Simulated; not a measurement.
**ClGaH3OSi radical: a few steps of dynamics**

Aim: follow ClGaH3OSi radical for 50 steps at constant energy (700 K) and see how far bonds stretch and how energy moves between motion and potential.

Method: PBE/def2-SVP with D3(BJ) dispersion; program: unnamed code, Gaussian basis.

## 1. The relaxed structure

The structure was relaxed beforehand with PBE0-D4 in a triple-zeta def2 set.

SMILES `[SiH3][O][Ga][Cl]`, 7 atoms, charge 0, spin multiplicity 2.

Atoms are counted from 1 here; the program's logs count them from 0.

Bond lengths: Si1–O2 1.638 Å, Si1–H5 1.490 Å, Si1–H6 1.486 Å, Si1–H7 1.486 Å, O2–Ga3 1.783 Å, Ga3–Cl4 2.161 Å. Angles: O2–Si1–H5 111.1°, O2–Si1–H6 109.5°, O2–Si1–H7 109.5°, H5–Si1–H6 108.7°, H5–Si1–H7 108.7°, H6–Si1–H7 109.3°, Si1–O2–Ga3 140.7°, O2–Ga3–Cl4 116.3°.

## 2. Dynamics

Input file in.yaml:

```yaml
crystal:
  periodic: [false, false, false]
  atoms:
    - {symbol: Si, position_ang: [-0.018813, 1.163531, 0.161160]}
    - {symbol: O, position_ang: [-0.011344, -0.474371, 0.204746]}
    - {symbol: Ga, position_ang: [0.079382, -1.883457, -0.883230]}
    - {symbol: Cl, position_ang: [0.015360, -3.825687, 0.061089]}
    - {symbol: H, position_ang: [0.092220, 1.664383, -1.237870]}
    - {symbol: H, position_ang: [1.129507, 1.685703, 0.946034]}
    - {symbol: H, position_ang: [-1.286322, 1.669909, 0.748072]}
basis:
  gaussian: {orbitals: def2-SVP}
magnetization: {spin_polarized: true, initial_magnetization: 1}
hamiltonian: {xc: {name: PBE}, dispersion: d3bj}
md: {timestep: 0.5 fs, n_steps: 50, ensemble: nve, temperature: 700, initial_velocities: maxwell_boltzmann, seed: 725}
```

Run with:

```
dft run in.yaml --threads 4 --pin off --events-out ev --progress --plain --max-ram 10444MiB
```

Standard output:

```text
Functional definition: PBE
  name "PBE"
  cite "Perdew, Burke & Ernzerhof, Phys. Rev. Lett. 77, 3865 (1996) doi:10.1103/PhysRevLett.77.3865"
  parent pbe
  parameter kappa = 0.804
  parameter beta = 0.06672455060314922
  exchange = pbe_x(kappa = kappa, mu = beta*pi^2/3)
  correlation = pbe_c(beta = beta)
1063 factors; their error is unknown
mean field evaluation 1: about -74834.3781 eV, gradient 4.6e1 eV
mean field evaluation 2: about -74723.6217 eV, gradient 1.4e2 eV
mean field evaluation 4: about -74840.9318 eV, gradient 1.7e1 eV
mean field evaluation 8: about -74842.1761 eV, gradient 2.6e-1 eV
mean field evaluation 16: about -74842.1080 eV, gradient 1.4e-4 eV
mean field -74842.10798582 eV, -2750.3967386761 hartree, gradient 5.7e-5 eV, S^2 0.751822; 0 other end points of the search recorded, 0 dependent functions left out
the calculation of the forces begins
reference -74842.10802547 eV, -2750.3967401333 hartree; 37, 36 occupied and 60, 61 virtual orbitals, 1063 factors
md step     0: t =     0.00 fs  T =   700.0 K  F+E_penalty+E_count = -74842.25332064 eV  E_kin = 0.452410 eV  conserved = -74841.80091064 eV  (30 SCF iters)
these checks for a lower state are left out or cut short: starts, cluster_reference, orbital_swaps, neighbouring_geometries, increment
1063 factors; their error is unknown
mean field -74842.09791743 eV, -2750.3963686695 hartree, gradient 2.4e-5 eV, S^2 0.751825; 0 other end points of the search recorded, 0 dependent functions left out
the calculation of the forces begins
reference -74842.09795703 eV, -2750.3963701247 hartree; 37, 36 occupied and 60, 61 virtual orbitals, 1063 factors
md step     1: t =     0.50 fs  T =   684.8 K  F+E_penalty+E_count = -74842.24339401 eV  E_kin = 0.442560 eV  conserved = -74841.80083444 eV  (30 SCF iters)
these checks for a lower state are left out or cut short: starts, cluster_reference, orbital_swaps, neighbouring_geometries, increment
1063 factors; their error is unknown
mean field evaluation 32: about -74842.0789 eV, gradient 2.3e-5 eV
mean field -74842.07894557 eV, -2750.3956714666 hartree, gradient 2.3e-5 eV, S^2 0.751828; 0 other end points of the search recorded, 0 dependent functions left out
the calculation of the forces begins
reference -74842.07898511 eV, -2750.3956729198 hartree; 37, 36 occupied and 60, 61 virtual orbitals, 1063 factors
md step     2: t =     1.00 fs  T =   655.9 K  F+E_penalty+E_count = -74842.22454861 eV  E_kin = 0.423909 eV  conserved = -74841.80063918 eV  (30 SCF iters)
[... from here on, the SCF cycles and remarks between the steps are left out ...]
md step     3: t =     1.50 fs  T =   618.5 K  F+E_penalty+E_count = -74842.20009179 eV  E_kin = 0.399742 eV  conserved = -74841.80034951 eV  (30 SCF iters)
md step     4: t =     2.00 fs  T =   579.7 K  F+E_penalty+E_count = -74842.17472052 eV  E_kin = 0.374689 eV  conserved = -74841.80003104 eV  (30 SCF iters)
md step     5: t =     2.50 fs  T =   547.3 K  F+E_penalty+E_count = -74842.15348874 eV  E_kin = 0.353713 eV  conserved = -74841.79977574 eV  (30 SCF iters)
md step     6: t =     3.00 fs  T =   527.2 K  F+E_penalty+E_count = -74842.14040332 eV  E_kin = 0.340736 eV  conserved = -74841.79966692 eV  (32 SCF iters)
md step     7: t =     3.50 fs  T =   522.1 K  F+E_penalty+E_count = -74842.13717116 eV  E_kin = 0.337431 eV  conserved = -74841.79974042 eV  (32 SCF iters)
md step     8: t =     4.00 fs  T =   530.2 K  F+E_penalty+E_count = -74842.14266565 eV  E_kin = 0.342699 eV  conserved = -74841.79996617 eV  (31 SCF iters)
md step     9: t =     4.50 fs  T =   546.4 K  F+E_penalty+E_count = -74842.15337813 eV  E_kin = 0.353116 eV  conserved = -74841.80026219 eV  (32 SCF iters)
md step    10: t =     5.00 fs  T =   563.4 K  F+E_penalty+E_count = -74842.16464093 eV  E_kin = 0.364107 eV  conserved = -74841.80053371 eV  (31 SCF iters)
md step    11: t =     5.50 fs  T =   574.6 K  F+E_penalty+E_count = -74842.17206357 eV  E_kin = 0.371352 eV  conserved = -74841.80071116 eV  (30 SCF iters)
md step    12: t =     6.00 fs  T =   575.4 K  F+E_penalty+E_count = -74842.17262741 eV  E_kin = 0.371861 eV  conserved = -74841.80076653 eV  (31 SCF iters)
md step    13: t =     6.50 fs  T =   563.9 K  F+E_penalty+E_count = -74842.16516477 eV  E_kin = 0.364455 eV  conserved = -74841.80070976 eV  (31 SCF iters)
md step    14: t =     7.00 fs  T =   541.1 K  F+E_penalty+E_count = -74842.15025721 eV  E_kin = 0.349683 eV  conserved = -74841.80057402 eV  (31 SCF iters)
md step    15: t =     7.50 fs  T =   509.6 K  F+E_penalty+E_count = -74842.12976985 eV  E_kin = 0.329373 eV  conserved = -74841.80039684 eV  (31 SCF iters)
md step    16: t =     8.00 fs  T =   473.6 K  F+E_penalty+E_count = -74842.10627495 eV  E_kin = 0.306062 eV  conserved = -74841.80021316 eV  (31 SCF iters)
md step    17: t =     8.50 fs  T =   437.1 K  F+E_penalty+E_count = -74842.08252294 eV  E_kin = 0.282476 eV  conserved = -74841.80004674 eV  (33 SCF iters)
md step    18: t =     9.00 fs  T =   404.1 K  F+E_penalty+E_count = -74842.06105559 eV  E_kin = 0.261144 eV  conserved = -74841.79991194 eV  (33 SCF iters)
md step    19: t =     9.50 fs  T =   377.8 K  F+E_penalty+E_count = -74842.04396348 eV  E_kin = 0.244148 eV  conserved = -74841.79981517 eV  (31 SCF iters)
md step    20: t =    10.00 fs  T =   360.5 K  F+E_penalty+E_count = -74842.03276648 eV  E_kin = 0.233009 eV  conserved = -74841.79975754 eV  (32 SCF iters)
md step    21: t =    10.50 fs  T =   353.8 K  F+E_penalty+E_count = -74842.02837925 eV  E_kin = 0.228642 eV  conserved = -74841.79973731 eV  (33 SCF iters)
md step    22: t =    11.00 fs  T =   358.0 K  F+E_penalty+E_count = -74842.03112646 eV  E_kin = 0.231375 eV  conserved = -74841.79975169 eV  (32 SCF iters)
md step    23: t =    11.50 fs  T =   372.9 K  F+E_penalty+E_count = -74842.04077882 eV  E_kin = 0.240981 eV  conserved = -74841.79979751 eV  (32 SCF iters)
md step    24: t =    12.00 fs  T =   397.2 K  F+E_penalty+E_count = -74842.05659484 eV  E_kin = 0.256721 eV  conserved = -74841.79987415 eV  (32 SCF iters)
md step    25: t =    12.50 fs  T =   429.2 K  F+E_penalty+E_count = -74842.07735009 eV  E_kin = 0.277371 eV  conserved = -74841.79997918 eV  (33 SCF iters)
md step    26: t =    13.00 fs  T =   466.1 K  F+E_penalty+E_count = -74842.10137239 eV  E_kin = 0.301260 eV  conserved = -74841.80011192 eV  (33 SCF iters)
md step    27: t =    13.50 fs  T =   504.9 K  F+E_penalty+E_count = -74842.12658131 eV  E_kin = 0.326314 eV  conserved = -74841.80026770 eV  (32 SCF iters)
md step    28: t =    14.00 fs  T =   541.8 K  F+E_penalty+E_count = -74842.15057402 eV  E_kin = 0.350137 eV  conserved = -74841.80043698 eV  (32 SCF iters)
md step    29: t =    14.50 fs  T =   572.8 K  F+E_penalty+E_count = -74842.17079043 eV  E_kin = 0.370187 eV  conserved = -74841.80060351 eV  (32 SCF iters)
md step    30: t =    15.00 fs  T =   594.2 K  F+E_penalty+E_count = -74842.18479408 eV  E_kin = 0.384054 eV  conserved = -74841.80074029 eV  (32 SCF iters)
md step    31: t =    15.50 fs  T =   603.3 K  F+E_penalty+E_count = -74842.19069395 eV  E_kin = 0.389882 eV  conserved = -74841.80081231 eV  (32 SCF iters)
md step    32: t =    16.00 fs  T =   598.6 K  F+E_penalty+E_count = -74842.18766868 eV  E_kin = 0.386882 eV  conserved = -74841.80078661 eV  (32 SCF iters)
md step    33: t =    16.50 fs  T =   581.5 K  F+E_penalty+E_count = -74842.17645822 eV  E_kin = 0.375815 eV  conserved = -74841.80064323 eV  (32 SCF iters)
md step    34: t =    17.00 fs  T =   555.8 K  F+E_penalty+E_count = -74842.15961487 eV  E_kin = 0.359220 eV  conserved = -74841.80039458 eV  (32 SCF iters)
md step    35: t =    17.50 fs  T =   527.9 K  F+E_penalty+E_count = -74842.14125801 eV  E_kin = 0.341163 eV  conserved = -74841.80009487 eV  (31 SCF iters)
md step    36: t =    18.00 fs  T =   505.0 K  F+E_penalty+E_count = -74842.12620364 eV  E_kin = 0.326372 eV  conserved = -74841.79983201 eV  (32 SCF iters)
md step    37: t =    18.50 fs  T =   493.5 K  F+E_penalty+E_count = -74842.11861343 eV  E_kin = 0.318917 eV  conserved = -74841.79969623 eV  (32 SCF iters)
md step    38: t =    19.00 fs  T =   496.5 K  F+E_penalty+E_count = -74842.12063392 eV  E_kin = 0.320894 eV  conserved = -74841.79973957 eV  (32 SCF iters)
md step    39: t =    19.50 fs  T =   513.2 K  F+E_penalty+E_count = -74842.13162497 eV  E_kin = 0.331677 eV  conserved = -74841.79994809 eV  (31 SCF iters)
md step    40: t =    20.00 fs  T =   538.6 K  F+E_penalty+E_count = -74842.14836283 eV  E_kin = 0.348114 eV  conserved = -74841.80024912 eV  (31 SCF iters)
md step    41: t =    20.50 fs  T =   565.6 K  F+E_penalty+E_count = -74842.16612312 eV  E_kin = 0.365576 eV  conserved = -74841.80054727 eV  (32 SCF iters)
md step    42: t =    21.00 fs  T =   587.0 K  F+E_penalty+E_count = -74842.18013459 eV  E_kin = 0.379372 eV  conserved = -74841.80076297 eV  (32 SCF iters)
md step    43: t =    21.50 fs  T =   597.2 K  F+E_penalty+E_count = -74842.18681403 eV  E_kin = 0.385957 eV  conserved = -74841.80085698 eV  (32 SCF iters)
md step    44: t =    22.00 fs  T =   593.5 K  F+E_penalty+E_count = -74842.18441272 eV  E_kin = 0.383581 eV  conserved = -74841.80083124 eV  (31 SCF iters)
md step    45: t =    22.50 fs  T =   576.1 K  F+E_penalty+E_count = -74842.17304000 eV  E_kin = 0.372325 eV  conserved = -74841.80071479 eV  (31 SCF iters)
md step    46: t =    23.00 fs  T =   547.3 K  F+E_penalty+E_count = -74842.15425685 eV  E_kin = 0.353711 eV  conserved = -74841.80054582 eV  (31 SCF iters)
md step    47: t =    23.50 fs  T =   510.8 K  F+E_penalty+E_count = -74842.13049745 eV  E_kin = 0.330136 eV  conserved = -74841.80036177 eV  (32 SCF iters)
md step    48: t =    24.00 fs  T =   470.9 K  F+E_penalty+E_count = -74842.10450691 eV  E_kin = 0.304318 eV  conserved = -74841.80018915 eV  (32 SCF iters)
md step    49: t =    24.50 fs  T =   431.5 K  F+E_penalty+E_count = -74842.07891338 eV  E_kin = 0.278869 eV  conserved = -74841.80004458 eV  (32 SCF iters)
these checks for a lower state are left out or cut short: starts, cluster_reference, orbital_swaps, neighbouring_geometries, increment
1063 factors; their error is unknown
mean field -74841.91463636 eV, -2750.3896332144 hartree, gradient 1.6e-5 eV, S^2 0.752066; 0 other end points of the search recorded, 0 dependent functions left out
the calculation of the forces begins
reference -74841.91467669 eV, -2750.3896346965 hartree; 37, 36 occupied and 60, 61 virtual orbitals, 1063 factors
1063 factors; their error is unknown
mean field evaluation 416: about -74841.8666 eV, gradient 4.3e0 eV
mean field -74841.91463636 eV, -2750.3896332144 hartree, gradient 1.5e-5 eV, S^2 0.752066; 1 other end points of the search recorded, 0 dependent functions left out
the calculation of the forces begins
reference -74841.91467669 eV, -2750.3896346965 hartree; 37, 36 occupied and 60, 61 virtual orbitals, 1063 factors
md step    50: t =    25.00 fs  T =   396.1 K  F+E_penalty+E_count = -74842.05595105 eV  E_kin = 0.256015 eV  conserved = -74841.79993605 eV  (31 SCF iters)
Total energy: -74842.05599138 eV, -2750.3948279155 hartree
Atom 0 at     0.027253     1.231653     0.227020 Å, force     0.462871     0.509614     0.635732 eV/Å
Atom 1 at    -0.231385    -0.460735     0.195946 Å, force     0.304039     0.373220    -0.466706 eV/Å
Atom 2 at     0.099868    -1.915105    -0.947572 Å, force    -0.170603     0.656611     0.749297 eV/Å
Atom 3 at     0.028486    -3.839363     0.128057 Å, force     0.003396     0.100987    -0.131220 eV/Å
Atom 4 at    -0.193882     1.917908    -1.120199 Å, force     0.338475    -0.385481     0.118046 eV/Å
Atom 5 at     1.442889     1.646225     0.885098 Å, force    -1.131115    -0.571173    -0.785814 eV/Å
Atom 6 at    -0.983214     2.011463     1.091374 Å, force     0.192937    -0.683777    -0.119335 eV/Å
Dipole moment:     0.080009     0.093613    -0.383701 e Å
```

Wall time 50 s (4 threads of Intel Xeon Platinum 8375C at 2.90GHz, shared host).

## 3. Frames and traces

Every 4 steps, with energies from the start:

```
time (fs)  T (K)  potential (meV)  conserved (meV)  Si1–H6 (Å)
      0.0    700              0.0             0.00       1.486
      2.0    580             78.6             0.88       1.414
      4.0    530            110.7             0.94       1.412
      6.0    575             80.7             0.14       1.482
      8.0    474            147.0             0.70       1.570
     10.0    361            220.6             1.15       1.624
     12.0    397            196.7             1.04       1.619
     14.0    542            102.7             0.47       1.558
     16.0    599             65.7             0.12       1.468
     18.0    505            127.1             1.08       1.406
     20.0    539            105.0             0.66       1.420
     22.0    594             68.9             0.08       1.500
     24.0    471            148.8             0.72       1.586
```

Positions (Å) and forces (eV/Å) at 25.0 fs:

```xyz
7

Si    0.027    1.232    0.227    0.463    0.510    0.636
O    -0.231   -0.461    0.196    0.304    0.373   -0.467
Ga    0.100   -1.915   -0.948   -0.171    0.657    0.749
Cl    0.028   -3.839    0.128    0.003    0.101   -0.131
H    -0.194    1.918   -1.120    0.338   -0.385    0.118
H     1.443    1.646    0.885   -1.131   -0.571   -0.786
H    -0.983    2.011    1.091    0.193   -0.684   -0.119
```

## 4. Results

```
                              quantity                          value
                                length             50 steps of 0.5 fs
     temperature, first and last frame                     700, 396 K
              temperature, second half  mean 531 K, from 396 to 603 K
                swing of the potential                        225 meV
largest change of the conserved energy                       1.24 meV
                       range of Si1–H6               1.402 to 1.629 Å
```

**Reading.** The conserved energy moves by 1.24 meV, 0.6 % of the potential's swing, so the step is short enough for this stretch. Si1–H6 swings most, by 0.23 Å; no bond breaks. A run of 25 fs gives no averages.
